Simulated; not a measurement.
**LiNbO3: field gradients as cell or settings change**

More tests of how the quadrupolar parameters of LiNbO3 respond to changes of cell, atoms or settings. The cell is an entry of the Crystallography Open Database (COD). Planned: ions relaxed at fixed cell; a check of magnetization with ecutwfc; functional r2SCAN at the relaxed positions; a check of hubbard.

Program: an electronic-structure code. Level of theory: DFT, PBE, plane-wave PAW, default files, scalar-relativistic, frozen cores, as far as a step names no other. These are calculated values, not measurements.

## Step 1: The system as given

Symmetry: R-3c, No. 167, trigonal system. The conventional cell has a = 5.138 Å, b = 5.138 Å, c = 13.499 Å, α = 90.00°, β = 90.00°, γ = 120.00°. Li (site symmetry 32) has 3 O at 1.92 Å as nearest neighbours. Nb (site symmetry -3) is surrounded by 6 O at 1.97 Å. O (site symmetry 2) has 1 Li at 1.92 Å and 2 Nb at 1.97 Å as nearest neighbours.

Coordinates:

```
CELL_PARAMETERS angstrom
2.56890 1.48316 4.49957
-2.56890 1.48316 4.49957
0.00000 -2.96631 4.49957
ATOMIC_POSITIONS crystal
Li 0.75000 0.75000 0.75000
Li 0.25000 0.25000 0.25000
Nb 0.50000 0.50000 0.50000
Nb 0.00000 0.00000 0.00000
O 0.62435 0.87565 0.25000
O 0.25000 0.62435 0.87565
O 0.87565 0.25000 0.62435
O 0.75000 0.37565 0.12435
O 0.37565 0.12435 0.75000
O 0.12435 0.75000 0.37565
```

The earlier run gave: gap on the mesh 2.69 eV, largest force 0.145 eV/Å, pressure 10.1 GPa.

The printed gradients, by site:

```tsv
site	atoms	first shell	V_zz (10²¹ V/m²)	η	C_Q (MHz)
Li	1, 2	3 O at 1.92 Å; also 9 O at 2.77–3.21 Å	0.27	0.00	-0.260 (⁷Li)
Nb	3, 4	6 O at 1.97 Å	0.14	0.00	-1.09 (⁹³Nb)
O	5, 6, 7, 8, …	1 Li at 1.92 Å, 2 Nb at 1.97 Å; also 3 Li at 2.77–3.21 Å	0.73	0.61	-0.450 (¹⁷O)
```

V_zz is the principal component of the electric field gradient with the largest magnitude, η = (V_xx − V_yy)/V_zz and C_Q = eQV_zz/h. Q values from Pyykkö, Mol. Phys. 116, 1328 (2018).

## Step 2: Ions relaxed at fixed cell

File input.yaml:

```yaml
crystal:
  lattice:
    - [2.5689010133, 1.4831556916, 4.49957]
    - [-2.5689010133, 1.4831556916, 4.49957]
    - [0.0, -2.9663113832, 4.49957]
  atoms:
    - { symbol: Li, position: [0.75, 0.75, 0.75] }
    - { symbol: Li, position: [0.25, 0.25, 0.25] }
    - { symbol: Nb, position: [0.5, 0.5, 0.5] }
    - { symbol: Nb, position: [0.0, 0.0, 0.0] }
    - { symbol: O, position: [0.62435, 0.87565, 0.25] }
    - { symbol: O, position: [0.25, 0.62435, 0.87565] }
    - { symbol: O, position: [0.87565, 0.25, 0.62435] }
    - { symbol: O, position: [0.75, 0.37565, 0.12435] }
    - { symbol: O, position: [0.37565, 0.12435, 0.75] }
    - { symbol: O, position: [0.12435, 0.75, 0.37565] }
kpoints:
  mp_grid: { grid: [7, 7, 7] }
scf:
  occupations: { method: fermi_dirac, width: 0.02 }
hamiltonian:
  xc: pbe
  pseudopotentials: { kind: paw, frozen_core: stored }
output:
  forces: true
  stress: true
  populations: true
  efg: { quadrupole_moments_barn: { Li: -0.0401, Nb: -0.32, O: -0.02558 } }
relax:
  f_tol: 0.02
  max_steps: 60
```

The run is started by

```bash
$ dft run input.yaml --threads 4 --pin off --max-ram 8192MiB --backend cpu --events-out ev --progress --plain --runs-dir out
```

The program printed:

```text
Warning: output.stress: scf.convergence.dr2_threshold = 1e-7 eV (the SCF's general default) is looser than the 1e-9 eV advised for a printed stress (1e-10 eV for each atom of the cell: 10). What an SCF threshold leaves in a stress goes as its square root, and in the free energy as the threshold itself, and one threshold admits the most on a small cell: of the crystals measured, under no hybrid functional and no lock of the moments, on runs that ended without the residual-converged pass, on stresses that held no estimate of that error, the worst erred by over 100 MPa in a component at 1e-7 eV an atom and by under 5 at 1e-10. Every solve of this run answers to scf.convergence.dr2_threshold, and the tensor of one is reported: a single SCF on the reported geometry and on this run's grids (its basis.xc_grid and basis.ecutrho_ratio typed), with scf.convergence.dr2_threshold at 1e-9 eV or tighter, prints it and tightens no other solve. Else set scf.convergence.dr2_threshold to 1e-9 eV or tighter. The threshold is an SCF's pass mark: one that does not reach it within its budget of iterations ends unconverged, or closes short of it on a stop that the run arms, and scf.convergence.dr2_threshold's page says what that costs each kind of run
Warning: RAYON_NUM_THREADS=4 ignored (pool sized by the plan → 4); use --threads N
Nb: output.efg is read without spin–orbit coupling, which moves field gradients at and beside such atoms by some per cent and up to a factor of two; PAW files take it under magnetization.noncollinear and magnetization.spin_orbit
Engine: dft, x86_64-unknown-linux-gnu
Pseudopotentials: kind: paw
Pseudopotential: Li, paw, valence charge 3, recommended cutoff 420 eV (normal), Li.paw
Pseudopotential: Nb, paw, valence charge 13, recommended cutoff 420 eV (normal), Nb.paw
Pseudopotential: O, paw, valence charge 6, recommended cutoff 420 eV (normal), O.paw
Functional definition: PBE
  parameter kappa = 0.804
  parameter beta = 0.06672455060314922
  exchange = pbe_x(kappa = kappa, mu = beta*pi^2/3)
  correlation = pbe_c(beta = beta)
Crystal: 10 atoms, lattice volume = 102.862 Å³
Basis set: ecut = 420 eV, 1995 PW (Γ), exchange–correlation on 80×80×80 points (8 copies of the dense FFT grid, shifted against one another)
Bands: 44, of which v1, the nominal top of the filled ones, is band 34 counted from 1 (33 counted from 0)
Symmetry: 12 space group operations
Space group: R-3c (ITA 167), of the structure as read, at distance tolerance 4.7e-5 Å
k-points: 44 of 343
Non-local potential: Li, projectors of the file, l = 0: 3, l = 1: 2, l = 2: 1
Non-local potential: Nb, projectors of the file, l = 0: 3, l = 1: 2, l = 2: 2, l = 3: 1
Non-local potential: O, projectors of the file, l = 0: 2, l = 1: 2, l = 2: 1
PAW form: soft (Blöchl's): semilocal exchange-correlation on the pseudo side does not see the compensation charge
PAW one-centre angular grid: Li, 110 points (default); XC on 64 Gauss nodes
PAW one-centre angular grid: Nb, 590 points (default); XC on 64 Gauss nodes
PAW one-centre angular grid: O, 110 points (default); XC on 64 Gauss nodes
Initial density: superposition of atomic densities (neutral atoms: chi_scale 0, normalization atom), corrected by the library's trained network
Initial wavefunctions: pseudopotential atomic-orbital guess
Functional: x = pbe(κ = 0.804, μ = 0.2195149727645171), c = pbe(β = 0.06672455060314922)
SCF iter   1: F=—  HF=-12929.018981 eV  |F-HF|=—  |Δ(HF+E_count)|=         —  Δρ=1.43e-3  dr2=6.68e-4  ethr=1.77e-3  ⟨swp⟩=6.4  Hψ=7821  notcnv=0  defer=4
preconditioner: auto → Resta (q_TF=auto, 2.546 Å⁻¹)  ε∞=5.6  [insulator: Δε(μ)=2.693 eV  Ē_g=11.814 eV  σ=0.020 eV  W_gap=1.00  n_scr=26 (ndim 8)  ℏωp=25.4 eV  f_vac=0.007  D(μ)=0.00/eV (n_scr^D=0)  ε∞_Penn≈5.6]
SCF iter   2: F=—  HF=-12929.019966 eV  |F-HF|=—  |Δ(HF+E_count)|=   9.85e-4  Δρ=7.64e-4  dr2=2.14e-4  ethr=9.82e-7  ⟨swp⟩=2.2  Hψ=3813  notcnv=0  defer=93
SCF iter   3: F=—  HF=-12929.020426 eV  |F-HF|=—  |Δ(HF+E_count)|=   4.61e-4  Δρ=1.01e-4  dr2=1.26e-5  ethr=3.15e-7  ⟨swp⟩=2.0  Hψ=2852  notcnv=0  defer=93
iter 4 did not close the SCF: its close was put off for the readings that it lacked (scf_convergence_deferred on its scf_iter line)
SCF iter   4: F=-12929.020431 eV  HF=-12929.020431 eV  |F-HF|=3.80e-7  |Δ(HF+E_count)|=   4.82e-6  Δρ=4.77e-5  dr2=3.16e-6  ethr=1.85e-8  ⟨swp⟩=2.9  Hψ=3046  notcnv=0  defer=93
iter 5 did not close the SCF: its close was put off for the readings that it lacked (scf_convergence_deferred on its scf_iter line)
SCF iter   5: F=-12929.020432 eV  HF=-12929.020432 eV  |F-HF|=4.33e-8  |Δ(HF+E_count)|=   1.27e-6  Δρ=1.05e-5  dr2=9.25e-8  ethr=4.65e-9  ⟨swp⟩=2.4  Hψ=2992  notcnv=0  defer=93
SCF iter   6: F=-12929.020432 eV  HF=-12929.020432 eV  |F-HF|=1.16e-8  |Δ(HF+E_count)|=   6.64e-8  Δρ=3.63e-6  dr2=7.91e-9  ethr=1.36e-10  ⟨swp⟩=1.0  Hψ=4921  notcnv=0
SCF 1 converged in 6 iterations: F = -12929.020432 eV  dr2 = 7.91e-9
relax step   1: F+E_penalty+E_count = -12929.02043232 eV  Δ(F+E_penalty+E_count) = +0.000e0 eV  max|allowed force component| = 1.449e-1 eV/Å  Δτ_max = 0.0000 Å  (6 SCF iters, dr2 threshold 1.00e-5 eV, accepted)
Initial density: handed on by an earlier stage of this run
Initial wavefunctions: those handed on with the density
iter 1 solved again at ethr=1.04e-6 eV; its pass at ethr=3.10e-3 eV (dr2=7.05e-4 eV) is discarded
SCF iter   1: F=—  HF=-12929.025469 eV  |F-HF|=—  |Δ(HF+E_count)|=         —  Δρ=7.13e-4  dr2=7.29e-4  ethr=1.04e-6  ⟨swp⟩=2.1  Hψ=5360  notcnv=0  defer=161
preconditioner: auto → Resta (q_TF=auto, 2.546 Å⁻¹)  ε∞=5.6  [insulator: Δε(μ)=2.684 eV  Ē_g=11.788 eV  σ=0.020 eV  W_gap=1.00  n_scr=26 (ndim 8)  ℏωp=25.4 eV  f_vac=0.008  D(μ)=0.00/eV (n_scr^D=0)  ε∞_Penn≈5.6]
SCF iter   2: F=—  HF=-12929.025303 eV  |F-HF|=—  |Δ(HF+E_count)|=   1.66e-4  Δρ=4.09e-4  dr2=2.71e-4  ethr=1.04e-6  ⟨swp⟩=1.0  Hψ=1775  notcnv=0  defer=161
SCF iter   3: F=—  HF=-12929.025223 eV  |F-HF|=—  |Δ(HF+E_count)|=   8.06e-5  Δρ=6.98e-5  dr2=5.23e-6  ethr=3.99e-7  ⟨swp⟩=2.0  Hψ=2564  notcnv=0  defer=161
iter 4 did not close the SCF: its close was put off for the readings that it lacked (scf_convergence_deferred on its scf_iter line)
SCF iter   4: F=-12929.025223 eV  HF=-12929.025223 eV  |F-HF|=8.38e-9  |Δ(HF+E_count)|=   3.48e-7  Δρ=1.73e-5  dr2=3.61e-7  ethr=7.70e-9  ⟨swp⟩=2.9  Hψ=3442  notcnv=0  defer=161
iter 5 did not close the SCF: its close was put off for the readings that it lacked (scf_convergence_deferred on its scf_iter line)
SCF iter   5: F=-12929.025223 eV  HF=-12929.025223 eV  |F-HF|=4.95e-9  |Δ(HF+E_count)|=   5.23e-8  Δρ=5.76e-6  dr2=2.57e-8  ethr=5.31e-10  ⟨swp⟩=2.0  Hψ=3182  notcnv=0  defer=161
SCF iter   6: F=-12929.025223 eV  HF=-12929.025223 eV  |F-HF|=5.17e-10  |Δ(HF+E_count)|=   1.04e-8  Δρ=1.19e-6  dr2=1.01e-9  ethr=3.79e-11  ⟨swp⟩=1.0  Hψ=5294  notcnv=0
SCF 2 converged in 6 iterations: F = -12929.025223 eV  dr2 = 1.01e-9
relax step   2: F+E_penalty+E_count = -12929.02522261 eV  Δ(F+E_penalty+E_count) = -4.790e-3 eV  max|allowed force component| = 7.177e-2 eV/Å  Δτ_max = 0.0074 Å  (6 SCF iters, dr2 threshold 1.31e-6 eV, accepted)
SCF iter   1: F=—  HF=-12929.026973 eV  |F-HF|=—  |Δ(HF+E_count)|=         —  Δρ=6.91e-4  dr2=6.87e-4  ethr=1.02e-5  ⟨swp⟩=2.2  Hψ=3849  notcnv=0  defer=164
preconditioner: auto → Resta (q_TF=auto, 2.546 Å⁻¹)  ε∞=5.7  [insulator: Δε(μ)=2.669 eV  Ē_g=11.759 eV  σ=0.020 eV  W_gap=1.00  n_scr=26 (ndim 8)  ℏωp=25.4 eV  f_vac=0.008  D(μ)=0.00/eV (n_scr^D=0)  ε∞_Penn≈5.7]
SCF iter   2: F=—  HF=-12929.026830 eV  |F-HF|=—  |Δ(HF+E_count)|=   1.43e-4  Δρ=4.00e-4  dr2=2.62e-4  ethr=1.01e-6  ⟨swp⟩=1.0  Hψ=2288  notcnv=0  defer=164
SCF iter   3: F=—  HF=-12929.026751 eV  |F-HF|=—  |Δ(HF+E_count)|=   7.88e-5  Δρ=6.77e-5  dr2=4.75e-6  ethr=3.85e-7  ⟨swp⟩=2.0  Hψ=2561  notcnv=0  defer=164
SCF iter   4: F=—  HF=-12929.026746 eV  |F-HF|=—  |Δ(HF+E_count)|=   5.32e-6  Δρ=2.07e-5  dr2=5.61e-7  ethr=6.99e-9  ⟨swp⟩=2.9  Hψ=3268  notcnv=0  defer=164
iter 5 did not close the SCF: its close was put off for the readings that it lacked (scf_convergence_deferred on its scf_iter line)
SCF iter   5: F=-12929.026746 eV  HF=-12929.026746 eV  |F-HF|=1.55e-8  |Δ(HF+E_count)|=   7.30e-8  Δρ=4.91e-6  dr2=2.59e-8  ethr=8.26e-10  ⟨swp⟩=2.0  Hψ=2980  notcnv=0  defer=164
SCF iter   6: F=-12929.026746 eV  HF=-12929.026746 eV  |F-HF|=6.04e-10  |Δ(HF+E_count)|=   1.93e-8  Δρ=7.77e-7  dr2=5.41e-10  ethr=3.80e-11  ⟨swp⟩=1.8  Hψ=5372  notcnv=0
SCF 3 converged in 6 iterations: F = -12929.026746 eV  dr2 = 5.41e-10
relax step   3: F+E_penalty+E_count = -12929.02674607 eV  Δ(F+E_penalty+E_count) = -1.523e-3 eV  max|allowed force component| = 1.324e-3 eV/Å  Δτ_max = 0.0072 Å  (6 SCF iters, accepted)
NSCF: frozen V_eff on 44 k-points
the band table was solved once a step of the walk had ended and its energy, with any forces and stress, was formed, with the checks that follow a solve (8993 applications of the Hamiltonian). They found nothing against the state; the energy, forces and stress were not computed again (output.eigenvalues in the input reference)
SCF converged after 6 iterations
Free energy (F): -12929.026746 eV
Harris-Foulkes:  -12929.026746 eV  (|F-HF|=6.04e-10)
Internal energy: -12929.026746 eV  (E = F + TS)
E sigma→0 (E₀):  -12929.026746 eV
Fermi energy:    9.187574 eV
--- Per-component energies (eV) ---
  E_band       = -492.756918
  E_kinetic    = 1892.486852
  E_local      = -4169.254128  (includes V_loc(G=0)·N_el)
  E_nonlocal   = 449.123863
  E_hartree    = 1404.986183
  E_xc         = -819.623971
  E_vxc        = -1023.945641  (∫ρ·V_xc dr)
  E_paw        = -7134.390847  (= ΣΔE_a)
  E_vpaw       = -451.154534  (= ΣTr[D̂ρ^β])
  E_aug_tail   = 0.014636  (compensation charges beyond the density's cutoff)
  E_ewald      = -4552.369335
  E_smearing   = -0.000000  (= −TS)
  E_closure    = 0.000000  (closes the sum)
  Σ components = -12929.026746   (vs F -12929.026746, Δ=0.00e0)
--- Forces (eV/Å), atoms counted from 1 ---
  atom   1  Li    -0.00000000    -0.00000000     0.00000000
  atom   2  Li     0.00000000     0.00000000     0.00000000
  atom   3  Nb     0.00000000     0.00000000     0.00000000
  atom   4  Nb     0.00000000    -0.00000000     0.00000000
  atom   5  O      0.00132390     0.00000000    -0.00000000
  atom   6  O     -0.00066195     0.00114653    -0.00000000
  atom   7  O     -0.00066195    -0.00114653     0.00000000
  atom   8  O      0.00066195    -0.00114653    -0.00000000
  atom   9  O     -0.00132390    -0.00000000     0.00000000
  atom  10  O      0.00066195     0.00114653    -0.00000000
  max |Σ_I F_I| component: 1.07e-17 eV/Å
--- Stress (GPa, compression-positive) ---
        8.731102      -0.000000      -0.000000
       -0.000000       8.731102      -0.000000
       -0.000000      -0.000000       9.617913
  P = ⅓ Tr σ = 9.0267 GPa (90.267 kbar)
--- PAW observables at the nuclei: V_zz in 10²¹ V/m², potentials from the cell's mean, atoms counted from 1 ---
  atom   1  Li V_zz =    +0.274503   η = 0.0000   by run symmetry: allowed   C_q = -0.2662 MHz
            electrostatic potential = -172.962874 V   contact ρ = none
  atom   2  Li V_zz =    +0.274503   η = 0.0000   by run symmetry: allowed   C_q = -0.2662 MHz
            electrostatic potential = -172.962874 V   contact ρ = none
  atom   3  Nb V_zz =    +0.319057   η = 0.0000   by run symmetry: allowed   C_q = -2.4687 MHz
            electrostatic potential = -6133.532994 V   contact ρ = none
  atom   4  Nb V_zz =    +0.319057   η = 0.0000   by run symmetry: allowed   C_q = -2.4687 MHz
            electrostatic potential = -6133.532994 V   contact ρ = none
  atom   5  O  V_zz =    +0.842838   η = 0.5943   by run symmetry: allowed   C_q = -0.5213 MHz
            electrostatic potential = -624.802394 V   contact ρ = none
  atom   6  O  V_zz =    +0.842838   η = 0.5943   by run symmetry: allowed   C_q = -0.5213 MHz
            electrostatic potential = -624.802394 V   contact ρ = none
  atom   7  O  V_zz =    +0.842838   η = 0.5943   by run symmetry: allowed   C_q = -0.5213 MHz
            electrostatic potential = -624.802394 V   contact ρ = none
  atom   8  O  V_zz =    +0.842838   η = 0.5943   by run symmetry: allowed   C_q = -0.5213 MHz
            electrostatic potential = -624.802394 V   contact ρ = none
  atom   9  O  V_zz =    +0.842838   η = 0.5943   by run symmetry: allowed   C_q = -0.5213 MHz
            electrostatic potential = -624.802394 V   contact ρ = none
  atom  10  O  V_zz =    +0.842838   η = 0.5943   by run symmetry: allowed   C_q = -0.5213 MHz
            electrostatic potential = -624.802394 V   contact ρ = none
--- Band table (eV; the first three rows and the last of 44) ---
  k-point 0: bands = ["-46.4834", "-46.4654", "-34.7388", "-34.7363", "-22.7756", "-22.7756", "-22.7571", "-22.5839", "-22.5839", "-22.5426", "-9.3145", "-8.7865", "-8.7865", "-7.4319", "-7.4319", "-7.4176", "2.8856", "2.8856", "3.1421", "3.3216", "3.3216", "4.5093", "5.5564", "5.5564", "6.2543", "6.3760", "7.0066", "7.4112", "7.4112", "7.4806", "7.4806", "7.6532", "7.6532", "7.8651", "10.5835", "10.5835", "10.7022", "12.6300", "12.6300", "13.6147", "15.3174", "15.6606", "15.6606", "19.0112"]
  k-point 1: bands = ["-46.4825", "-46.4663", "-34.7387", "-34.7364", "-22.7671", "-22.7666", "-22.7470", "-22.5944", "-22.5939", "-22.5537", "-9.2302", "-8.7306", "-8.7267", "-7.5310", "-7.5094", "-7.4944", "3.0350", "3.0657", "3.2785", "3.3966", "3.4251", "4.4778", "5.4148", "5.5435", "6.0442", "6.3046", "6.8771", "7.1293", "7.2482", "7.3816", "7.4851", "7.5946", "7.6602", "7.7900", "10.7756", "10.8367", "10.9389", "12.7088", "12.7162", "13.4578", "15.5910", "15.5919", "15.6763", "18.7027"]
  k-point 2: bands = ["-46.4800", "-46.4688", "-34.7384", "-34.7368", "-22.7429", "-22.7411", "-22.7183", "-22.6232", "-22.6217", "-22.5845", "-8.9911", "-8.5740", "-8.5566", "-7.8026", "-7.7153", "-7.7009", "3.4299", "3.4985", "3.6226", "3.6776", "3.7898", "4.4653", "5.0587", "5.3262", "5.5058", "6.0753", "6.2833", "6.4093", "7.0747", "7.3841", "7.4331", "7.5261", "7.7199", "7.7252", "11.2608", "11.3420", "11.4773", "12.7401", "12.7515", "13.0548", "15.6561", "15.8833", "16.2599", "18.1067"]
  k-point 43: bands = ["-46.4749", "-46.4739", "-34.7377", "-34.7376", "-22.7444", "-22.7080", "-22.6926", "-22.6560", "-22.6352", "-22.5995", "-8.6381", "-8.4759", "-8.2514", "-8.1544", "-8.0610", "-7.8581", "3.5191", "3.8363", "4.0107", "4.2720", "4.4319", "4.7188", "4.8428", "4.9105", "5.1269", "5.3584", "5.7461", "6.0951", "6.9764", "7.1129", "7.3145", "7.4573", "7.4763", "7.5509", "11.8832", "11.9215", "12.3244", "12.4609", "12.6466", "12.7389", "16.1631", "16.4682", "17.0571", "17.1523"]
--- Relaxed structure (3 steps of the walk, 3 accepted, 0 SCFs on fresh bases) ---
  F+E_penalty+E_count = -12929.02674607 eV   max|allowed force component| = 1.324e-3 eV/Å
  atoms:
    - { symbol: Li, position: [0.7499999999999999, 0.7499999999999999, 0.7499999999999999] }
    - { symbol: Li, position: [0.24999999999999997, 0.24999999999999997, 0.24999999999999997] }
    - { symbol: Nb, position: [0.49999999999999994, 0.49999999999999994, 0.49999999999999994] }
    - { symbol: Nb, position: [2.6116484663951764e-21, 3.637557060598942e-20, -3.89872190723846e-20] }
    - { symbol: O, position: [0.6215198158498259, 0.8784801841501739, 0.24999999999999994] }
    - { symbol: O, position: [0.25, 0.6215198158498259, 0.8784801841501739] }
    - { symbol: O, position: [0.8784801841501739, 0.24999999999999994, 0.6215198158498259] }
    - { symbol: O, position: [0.75, 0.3784801841501739, 0.12151981584982591] }
    - { symbol: O, position: [0.3784801841501739, 0.12151981584982591, 0.7499999999999999] }
    - { symbol: O, position: [0.12151981584982591, 0.75, 0.37848018415017387] }
--- Löwdin populations: 10 sites ---
  site symbol       q [e]
     0     Li      2.2518
     1     Li      2.2518
     2     Nb     11.4682
     3     Nb     11.4682
     4      O      6.7007
     5      O      6.7007
     6      O      6.7007
     7      O      6.7007
     8      O      6.7007
     9      O      6.7007
  spilling = 0.005230 (of n_electrons = 68.000000)
```

Wall time 5.8 s (4 threads of Intel Xeon Platinum 8488C (Sapphire Rapids), shared host); peak memory 0.62 GiB.

The steps of the relaxation:

```
step  energy change (eV)  largest force component (eV/Å)
   1              0.0000                           0.145
   2             -0.0048                           0.072
   3             -0.0063                           0.001
```

Largest displacement: 0.015 Å (atom 9 and its like, O); mean 0.009 Å.

The run ends with gap on the mesh 2.66 eV, largest force 0.001 eV/Å, pressure 9.0 GPa.

What changed since step 1 (V_zz in 10²¹ V/m²):

```csv
site,atoms,"V_zz, step 1","V_zz, step 2","η, step 1","η, step 2"
Li,"1, 2",0.27,0.27,0.00,0.00
Nb,"3, 4",0.14,0.32,0.00,0.00
O,"5, 6, 7, …",0.73,0.84,0.61,0.59
```

Site by site (atoms counted from 1):

| site | atoms | first shell | V_zz (10²¹ V/m²) | η | C_Q (MHz) |
| --- | --- | --- | --- | --- | --- |
| Li | 1, 2 | 3 O at 1.91 Å; also 9 O at 2.77–3.23 Å | 0.27 | 0.00 | -0.266 (⁷Li) |
| Nb | 3, 4 | 6 O at 1.98 Å | 0.32 | 0.00 | -2.47 (⁹³Nb) |
| O | 5, 6, 7, 8, … | 1 Li at 1.91 Å, 2 Nb at 1.98 Å; also 3 Li at 2.77–3.23 Å | 0.84 | 0.59 | -0.521 (¹⁷O) |

Direction of the V_zz axis (Cartesian unit vector):

| site | atom | x | y | z |
| --- | --- | --- | --- | --- |
| Li | 1 | 0.00 | 0.00 | 1.00 |
| Nb | 3 | 0.00 | 0.00 | 1.00 |
| O | 5 | 0.00 | 0.83 | 0.56 |

The sizes of the gradients above 0.15 moved by 16 % in the median, over a factor of two at the site that moves most (small gradients counted from 0.15; Nb, 0.14 to 0.32). With rigid cores the core electrons don't respond to the crystal's field.

(Continued in part 2 of 3.)
